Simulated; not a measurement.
# Rb⁺ in [Kr]: an all-electron calculation

Aim: the levels, the sizes of the orbitals and the parts of the energy of the rubidium ion Rb+.

The numbers are computed with a radial shooting solver on a logarithmic mesh, Libxc functionals (scalar-relativistic Kohn-Sham, LDA (Slater exchange, Perdew-Wang correlation), spin-polarised, spherical densities, finite nucleus), except any that are marked as measured or tabulated.

## (1) The atom as given

* element: rubidium (Z = 37)
* charge: +1
* electrons: 36
* configuration: [Kr]
* nuclear rms radius: 4.2036 fm

The outer shells:

Rb⁺
```
[Ar] core
3d [↑↓][↑↓][↑↓][↑↓][↑↓]
4s [↑↓]
4p [↑↓][↑↓][↑↓]
```

## (2) The run

The run's settings:

```text
Z 37
configuration [Kr]
relativity scalar-relativistic
functional lda,pw
spin polarised
nucleus finite rms 4.2036 fm
c 137.035999084
```

**Question.** What will this run give?

**Answer**, as computed:

| quantity | value |
| --- | --- |
| total energy | -2977.46169 hartree |
| exchange-correlation share of it | 3.26 % |
| −T/E | 1.0238 |
| highest occupied level | 4p, -21.792 eV |
| most extended occupied level | 4p up, <r> = 1.71 bohr |
| radius at density 0.001 e/bohr³ | 3.64 bohr |
| maxima of the radial density | 3 |
| ionisation energy, NIST | 27.290 (exp.) eV |

What this shows: 4 principal shells are occupied and 3 maxima appear in the radial density; where shells overlap, one shows as a shoulder or not at all. Relativity lifts −T/E to 1.024. The top level binds by 21.792 eV, 80 % of the NIST ionisation energy of 27.290 eV; the potential of a semilocal functional falls off too fast, so its top eigenvalue is too shallow. 

**Sources of the measured values.**

NIST reports: ionisation energy of Rb⁺ 27.2895 eV.

Cost: the run behind this took 0.2 s of wall time on one thread (processor not recorded).
